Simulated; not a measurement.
# I: further runs on a relaxed guess, part 3 of 4

Aim: for this structure of I, compute bands, density of states and charges, tighten the relaxation, test it by its phonons and repeat the electronic structure at other levels of theory.

DFT PBE, scalar-relativistic, plane waves, PAW. The steps go on from the part before.

**6. Variant: ecutrho_ratio 8, n_extra_bands 32**

Input file input.yaml:

```yaml
crystal:
  lattice:
    - [2.2896342672, -2.2896342672, 0.0]
    - [2.2896342672, 2.2896342672, 0.0]
    - [0.0, 0.0, 23.8]
  atoms:
    - { symbol: I, position: [0.0, 0.0, 0.2941176471] }
  periodic: [true, true, false]
basis:
  ecutwfc: 420
  ecutrho_ratio: 8
kpoints:
  mp_grid: { grid: [18, 18, 1] }
hamiltonian:
  xc: pbe
scf:
  occupations: { method: fermi_dirac, width: 0.15 }
  n_extra_bands: 32
output:
  forces: true
  eigenvalues: true
  stress: true
relax:
  adjacent_minimum: "off"
  f_tol: 0.001
  max_steps: 60
  cell: { stress_2d_tol: 0.005 }
```

Run with:

```console
$ dft run input.yaml --threads 1 --pin off --max-ram 2048MiB --backend cpu --events-out ev --progress --plain --runs-dir out
```

Output (excerpt; [...] marks lines left out):

```text
Warning: RAYON_NUM_THREADS=1 ignored (pool sized by the plan → 1); use --threads N
scf.n_extra_bands = 32 over 9 filled bands (N_el = 17.0): the run solves 41 bands
[...]
Pseudopotentials: kind: paw
Pseudopotential: I, paw, valence charge 17, recommended cutoff 420 eV (normal), I.paw
Functional definition: PBE
[...]
Crystal: 1 atoms, lattice volume = 249.539 Å³
[...]
  ° read free of the cell's end (the report's vacuum.weakly_bound_levels)
--- Relaxed structure (3 steps of the walk, 3 accepted, 1 SCFs on fresh bases) ---
  F+E_penalty+E_count = -7512.81855034 eV   max|allowed force component| = 0.000e0 eV/Å   (the final SCF, on the basis selected at the relaxed cell)
  cell:  # Å, volume = 250.2209 Å³
    - [2.2927585416441083, -2.2927585416441083, 0.0]
    - [2.2927585416441083, 2.2927585416441083, 0.0]
    - [0.0, 0.0, 23.8]
  atoms:
    - { symbol: I, position: [0.0, 0.0, 0.29411764710000005] }
```

It took 1.9 min on 1 thread of Arm Neoverse V2, shared host; peak memory 0.85 GiB.

| run | ending | energy change | gap (eV) | force (eV/Å) | cycles | time |
| --- | --- | --- | --- | --- | --- | --- |
| step 5 | converged | 0 | 0.00 | 0.00 | 26 | 51 s |
| variant | converged | 0.0 meV/atom | 0.00 | 0.00 | 26 | 1.9 min |

Changing the numerical grids and band count leaves the energy as it was (0.0 meV/atom).

**7. Force constants and dispersion**

Input file input.yaml:

```yaml
crystal:
  lattice:
    - [2.2927587543, -2.2927587543, 0.0]
    - [2.2927587543, 2.2927587543, 0.0]
    - [0.0, 0.0, 23.8]
  atoms:
    - { symbol: I, position: [0.0, 0.0, 0.2941176471] }
  periodic: [true, true, false]
basis:
  ecutwfc: 420
kpoints:
  mp_grid: { grid: [18, 18, 1] }
hamiltonian:
  xc: pbe
scf:
  occupations: { method: fermi_dirac, width: 0.15 }
output:
  eigenvalues: true
phonons:
  method: dfpt
  eigenvectors: true
  qmesh: [3, 3, 1]
  temperatures: { t_max: 1000, t_step: 100 }
  qpath:
    path:
      - [[0.0, 0.0, 0.0], [0.0, 0.5, 0.0], [0.5, 0.5, 0.0], [0.0, 0.0, 0.0], [0.0, 0.0, 0.5], [0.0, 0.5, 0.5], [0.5, 0.5, 0.5], [0.0, 0.0, 0.5]]
      - [[0.0, 0.5, 0.0], [0.0, 0.5, 0.5]]
      - [[0.5, 0.5, 0.0], [0.5, 0.5, 0.5]]
    npoints: 8
```

Run with:

```console
$ dft run input.yaml --threads 1 --pin off --max-ram 2048MiB --backend cpu --events-out ev --progress --plain --runs-dir out
```

Output (excerpt; [...] marks lines left out):

```text
Warning: crystal.symmetry: narrowed to the stabiliser of the run's FFT grids — unitary ops 16 → 8. A phonons.method: dfpt run fills in the rows of the dynamical matrix that it does not solve by its symmetry operations, which is exact only for operations that map its FFT grids onto [...]
Warning: RAYON_NUM_THREADS=1 ignored (pool sized by the plan → 1); use --threads N
band count auto-derived: 14 (N_el = 17.0; filled up to band 9; 13 by the electrons, moments and atoms)
[...]
[... 2 set-up lines as earlier in the session ...]
[...]
  sum rule: each row above includes the acoustic sum rule's correction from the zone centre's row sums; it moved no ω² by more than (0.16 cm⁻¹)²
  mesh force constants: q→R imaginary residual 0.00e0; ASR residual 1.148e-5 → 0.000e0 eV/Å²; symmetrization residual 1.332e-15 eV/Å²
  interpolated dispersion: 75 rows × 3 modes
  density of states and harmonic sums: on the 21×21×1 q-mesh, interpolated from the force constants of a 3×3×1 supercell (no non-analytic term)
  largest difference from the sums on the solved wave vectors: F 1.08e-1 eV, S 1.36e-4 and C_V 2.74e-5 eV/K
[...]
```

Wall time 5.3 min (1 thread of Arm Neoverse V2, shared host); peak memory 1.8 GiB.

Frequencies at the path's corners, from the force constants of the 3×3×1 mesh (cm⁻¹):

```
point  frequencies
    X     37 42 74
    M   55 102 102
    Z     ≈0 ≈0 ≈0
    R     37 42 74
    A   55 102 102
```

Phonon density of states in bins of 4 cm⁻¹:

(bin centre (cm⁻¹), share of modes (%)): (-2, 0.2), (2, 0.6), (6, 1.2), (10, 1.5), (14, 2.1), (18, 2.5), (22, 3.2), (26, 3.8), (30, 4.8), (34, 6.5), (38, 8.8), (42, 7.9), (46, 6.5), (50, 5.8), (54, 4.9), (58, 2.6), (62, 2.8), (66, 3.1), (70, 3.6), (74, 5.1), (78, 4.2), (82, 3.7), (86, 3.5), (90, 3.3), (94, 3.3), (98, 3.4), (102, 1.4)

phthermo.tsv, divided by the number of atoms:

```
T (K)  F_vib (meV)  S (k_B)  C_V (k_B)
    0          9.9     0.00       0.00
  100         -9.5     4.26       2.82
  200        -55.7     6.26       2.94
  300       -115.2     7.46       2.96
  400       -183.4     8.31       2.97
  500       -258.0     8.98       2.98
  600       -337.7     9.52       2.98
  700       -421.8     9.98       2.98
  800       -509.6    10.38       2.98
  900       -600.6    10.73       2.98
 1000       -694.4    11.04       2.98
```

**8. The same geometry with r2SCAN**

Input file input.yaml:

```yaml
crystal:
  lattice:
    - [2.2896342672, -2.2896342672, 0.0]
    - [2.2896342672, 2.2896342672, 0.0]
    - [0.0, 0.0, 23.8]
  atoms:
    - { symbol: I, position: [0.0, 0.0, 0.2941176471] }
  periodic: [true, true, false]
basis:
  ecutwfc: 500
kpoints:
  mp_grid: { grid: [18, 18, 1] }
  band_path:
    path: [[0.0, 0.0, 0.0], [0.0, 0.5, 0.0], [0.5, 0.5, 0.0], [0.0, 0.0, 0.0]]
    npoints: 14
hamiltonian:
  xc: r2scan
scf:
  occupations: { method: gaussian, width: 0.1 }
  n_extra_bands: 6
output:
  forces: true
  stress: true
  eigenvalues: true
  populations: true
  dos: { projected: true, de: 0.02, nscf_kmesh: { grid: [22, 22, 1] } }
  bader: true
  write_density: true
  write_potential: true
  elf: true
  volumetric_format: npy
```

Run with:

```console
$ dft run input.yaml --threads 1 --pin off --max-ram 2048MiB --backend cpu --events-out ev --progress --plain --runs-dir out
```

Output:

```text
Warning: RAYON_NUM_THREADS=1 ignored (pool sized by the plan → 1); use --threads N
scf.n_extra_bands = 6 over 9 filled bands (N_el = 17.0): the run solves 15 bands
[... 2 set-up lines as earlier in the session ...]
Pseudopotential: I, paw, valence charge 17, recommended cutoff 500 eV (meta_gga), I.paw
Functional definition: r2SCAN
  parameter k0 = 0.174
  parameter k1 = 0.065
  parameter a1 = 4.9479
  exchange = r2scan_x(k0 = k0, k1 = k1, a1 = a1)
  correlation = r2scan_c
Crystal: 1 atoms, lattice volume = 249.539 Å³
Basis set: ecut = 500 eV, 6331 PW (Γ), exchange–correlation on 96×96×720 points (64 copies of the dense FFT grid, shifted against one another)
Bands: 15, of which v1, the nominal top of the filled ones, is band 9 counted from 1 (8 counted from 0)
[... 2 set-up lines as earlier in the session ...]
k-points: 55 of 324
[... 2 set-up lines as earlier in the session ...]
PAW frozen core: I, regenerated for the run's functional (the file was generated under x = pbe(κ = 0.804, μ = 0.2195149727645171), c = pbe(β = 0.06672455060314922))
PAW one-centre angular grid: I, 590 points (default); XC on 160 Gauss nodes
[... 2 set-up lines as earlier in the session ...]
Functional: x = r2scan, c = r2scan; τ floored in thin density (d = 2e-4 eV/Å³)
SCF iter   1: F=—  HF=-7527.822865 eV  |F-HF|=—  |Δ(HF+E_count)|=         —  Δρ=8.94e-4  dr2=2.14e-3  dr2_τ=4.89e-4  ethr=1.77e-3  ⟨swp⟩=11.9  Hψ=7695  notcnv=0  defer=1
preconditioner: auto → LDOS  [metal: Δε(μ)=0.064 eV  Ē_g=12.969 eV  σ=0.100 eV  W_gap=0.35  n_scr=12 (ndim 8)  ℏωp=6.2 eV  f_vac=0.806  D(μ)=0.71/eV (n_scr^D=4)  β→1.0]
SCF iter   2: F=—  HF=-7527.825674 eV  |F-HF|=—  |Δ(HF+E_count)|=   2.81e-3  Δρ=2.80e-4  dr2=2.52e-4  dr2_τ=2.18e-6  ethr=1.26e-5  ⟨swp⟩=3.5  Hψ=2431  notcnv=0  defer=99
SCF iter   3: F=—  HF=-7527.825678 eV  |F-HF|=—  |Δ(HF+E_count)|=   3.31e-6  Δρ=8.45e-5  dr2=1.69e-5  dr2_τ=2.35e-7  ethr=1.48e-6  ⟨swp⟩=3.0  Hψ=1556  notcnv=0  defer=99
SCF iter   4: F=—  HF=-7527.825699 eV  |F-HF|=—  |Δ(HF+E_count)|=   2.14e-5  Δρ=3.16e-5  dr2=1.43e-6  dr2_τ=3.13e-8  ethr=9.95e-8  ⟨swp⟩=3.1  Hψ=1559  notcnv=0  defer=99
iter 5 did not close the SCF: its close was put off for the readings that it lacked (scf_convergence_deferred on its scf_iter line)
SCF iter   5: F=-7527.825699 eV  HF=-7527.825699 eV  |F-HF|=2.78e-8  |Δ(HF+E_count)|=   1.57e-7  Δρ=7.34e-6  dr2=6.03e-8  dr2_τ=1.21e-9  ethr=8.42e-9  ⟨swp⟩=3.1  Hψ=1460  notcnv=0  defer=99
SCF iter   6: F=-7527.825699 eV  HF=-7527.825699 eV  |F-HF|=2.15e-9  |Δ(HF+E_count)|=   3.79e-8  Δρ=1.16e-6  dr2=2.06e-9  dr2_τ=4.67e-11  ethr=3.55e-10  ⟨swp⟩=23.5  Hψ=9331  notcnv=0
SCF 1 converged in 6 iterations: F = -7527.825699 eV  dr2 = 2.06e-9
NSCF: frozen V_eff on 43 k-points
NSCF: frozen V_eff on 78 k-points
WARN: The output density's exchange-correlation potential varies sharply where the density is thin. Do not read a vacuum level from v_tot or v_xc, or from such a field of the output density. On a cell that repeats whose density bears no net charge and no dipole along the vacuum's axis use v_es (v_loc + v_h of the components); under efield.dipole_correction with no amplitude use v_es + v_field, which holds any external_charges[].barrier, or the levels of the report's work_function block, which leave it out; under a non-zero efield.amplitude the vacuum is tilted and has no level; on a cell that repeats and bears such a dipole with no correction it is tilted too, and efield.dipole_correction with no amplitude gives each side of its ramp a level where efield: is served; in a cell that repeats whose density bears a net charge (total_charge, or a fill off its count) it is curved and has none; of a slab under crystal.periodic whose density bears no net charge use v_es, which has a level on each side, short of where the two are joined; of another it falls or rises all the way out and has none; of a slab beside external_charges read slab_vacuum_level instead, which it has where they leave it neutral. The grid or the basis barely resolves most such structure, and the values can differ between equally converged runs; as a rule a tighter scf.convergence.dr2_threshold does not remove it. Where the density itself ripples (under the LDA too) a higher basis.ecutwfc lessens it. The files hold the spikes' plane waves up to the density's cutoff. Files: v_tot_of_output_density and the like, and their columns of v_z.tsv (output.write_potential); v_xc_of_output_density and the like, and their columns of v_comp_z.tsv (output.write_potential_components). Measured: with its Gaussian average of σ = 0.25 Å subtracted twice, the exchange-correlation potential is over 0.1 eV at 456 of the grid points where the equally averaged density (valence and model cores) is under 1e-3 e/Å³, and 0.161 eV at the most among them, at an averaged density of 6.4e-4 e/Å³. The input density's (outcome.potential() and, of a run that writes arrays, v_tot and v_xc) is over 0.1 eV, so measured, at 453 points of its own thin density, 0.231 eV at the most. See output.write_potential in the manual, Limitations
SCF converged after 6 iterations
Free energy (F): -7527.825699 eV
Harris-Foulkes:  -7527.825699 eV  (|F-HF|=2.15e-9)
Internal energy: -7527.822168 eV  (E = F + TS)
E sigma→0 (E₀):  -7527.823934 eV
Entropy (-TS):   -0.003531 eV (-3.531 meV/atom)
Fermi energy:    -5.782467 eV
--- Per-component energies (eV) ---
  E_band       = -597.050395
  E_kinetic    = 187.797839
  E_local      = -15020.746223  (includes V_loc(G=0)·N_el)
  E_nonlocal   = -92.303448
  E_hartree    = 7441.229622
  E_xc         = -120.300525
  E_vxc        = -139.231259  (∫ρ·V_xc dr)
  E_paw        = -4836.426576  (= ΣΔE_a)
  E_vpaw       = -423.465055  (= ΣTr[D̂ρ^β])
  E_aug_tail   = -0.000031  (compensation charges beyond the density's cutoff)
  E_vtau       = 8.439973  (kinetic-family band-sum trace: ∫τ·v_τ [+ j·A + Jᵃ·Aᵃ] dr)
  E_ewald      = 4912.854120
  E_core_change = 0.073053  (= ΣΔE_core)
  E_smearing   = -0.003531  (= −TS)
  E_closure    = 0.000000  (closes the sum)
  Σ components = -7527.825699   (vs F -7527.825699, Δ=0.00e0)
--- Forces (eV/Å), atoms counted from 1 ---
  atom   1  I     -0.00000000    -0.00000000     0.00000000
  max |Σ_I F_I| component: 1.89e-29 eV/Å
--- 2D stress c σ (N/m, compression-positive) ---
       -0.092785      -0.000000       0.000000
       -0.000000      -0.092785       0.000000
        0.000000       0.000000       0.000000
  P = ½ c Tr σ = -0.0928 N/m
--- Band table (eV; the first three rows and the last of 55) ---
  k-point 0: bands = ["-52.0173", "-51.9925", "-51.7878", "-51.7878", "-51.7296", "-19.8917", "-8.9047", "-4.8708", "-4.8708", "-0.7435 (-0.7443°)", "0.1029 (-0.0028°)", "0.5986", "1.0541", "2.0291", "2.0372"]
  k-point 1: bands = ["-52.0166", "-51.9927", "-51.7881", "-51.7878", "-51.7294", "-19.8597", "-8.8728", "-5.1898", "-4.8446", "-0.6967 (-0.6975°)", "0.1451 (0.0410°)", "0.6433", "1.0949", "2.0810", "2.2172"]
  k-point 2: bands = ["-52.0148", "-51.9933", "-51.7887", "-51.7878", "-51.7287", "-19.7654", "-8.7791", "-5.9791", "-4.7680", "-0.5597 (-0.5606°)", "0.2705 (0.1721°)", "0.7766", "1.2153", "2.2129", "2.4654"]
  k-point 54: bands = ["-52.0062", "-51.9738", "-51.7942", "-51.7942", "-51.7139", "-17.0758", "-9.7934", "-9.7934", "-6.3416", "-1.2032", "2.4598", "2.4598", "4.8469", "5.6620", "6.5888"]
  ° read free of the cell's end (the report's vacuum.weakly_bound_levels)
--- Löwdin populations: 1 site ---
  site symbol       q [e]
     0      I     16.9677
  spilling = 0.001899 (of n_electrons = 17.000000)
--- Bader charges: 1 site ---
  site symbol  charge [e]  shift [e]
     0      I      0.0000     0.0000
  estimated error of the sums over rays = 3.7e-4 e
```

Run time: 62 s. Hardware: 1 thread of Arm Neoverse V2, shared host; peak memory 0.94 GiB.

Per atom:

| atom | Löwdin electrons | Bader charge (e) | Bader volume (Å³) |
| --- | --- | --- | --- |
| I1 | 16.97 | +0.00 | 43.2 |

bands.tsv at the labelled points (eV, zero at the Fermi level; the bands nearest the Fermi level):

```tsv
point	band 7	band 8	band 9	band 10	band 11	band 12
Γ	-3.12	0.91	0.91	5.04	5.88	6.38
X	-5.22	-1.77	1.93	5.79	8.34	8.89
M	-4.01	-4.01	-0.56	4.58	8.24	8.24
Γ	-3.12	0.91	0.91	5.04	5.88	6.38
```

Counts of states by energy window (eV from the Fermi level), total and by projection:

```
from  to  total  I 5p
  -5  -4   0.80  0.79
  -4  -3   0.80  0.78
  -3  -2   1.31  1.29
  -2  -1   1.31  1.29
  -1   0   0.59  0.57
   0   1   0.63  0.62
   1   2   0.34  0.34
   2   3   0.00  0.00
   3   4   0.00  0.00
   4   5   0.12  0.00
   5   6   0.91  0.00
```

Below -5 eV lie 12 or so more states.

Density in a lattice plane of the grid's cell (edges 3.24 and 23.80 Å, at 0.000 of the third edge), which holds I.

Ten even steps from ' ' (0.00 e/Å³) to '@' (17.52 e/Å³):
```
            
            
            
            
            
            
            
            
            
            
            
            
            
@@::      ::
            
            
            
            
            
            
```
Columns run along the first of these edges and rows up along the second, over one cell in 6 and 20 even steps from the bottom left corner. Atoms in the plane (fractional): I at (0.00, 0.29).

ELF in the same plane.

Values, 12 rows by 6 columns:
```
0.00 0.00 0.00 0.00 0.00 0.00
0.00 0.00 0.00 0.00 0.00 0.00
0.00 0.00 0.00 0.00 0.00 0.00
0.00 0.00 0.00 0.00 0.00 0.00
0.00 0.00 0.00 0.00 0.00 0.00
0.00 0.00 0.00 0.00 0.00 0.00
0.11 0.05 0.01 0.00 0.01 0.05
0.72 0.75 0.65 0.17 0.65 0.75
0.78 0.80 0.62 0.14 0.62 0.80
0.07 0.03 0.00 0.00 0.00 0.03
0.00 0.00 0.00 0.00 0.00 0.00
0.00 0.00 0.00 0.00 0.00 0.00
```
Columns run along the first of these edges and rows up along the second, over one cell in 6 and 12 even steps from the bottom left corner. Atoms in the plane (fractional): I at (0.00, 0.29).

Both are smooth fields of the valence electrons: close to the nuclei they are not physical.

The highest ELF values outside the cores: 0.88 beside I, off the lines to its neighbours, 1.4 Å from I.

(Continued in part 4 of 4.)
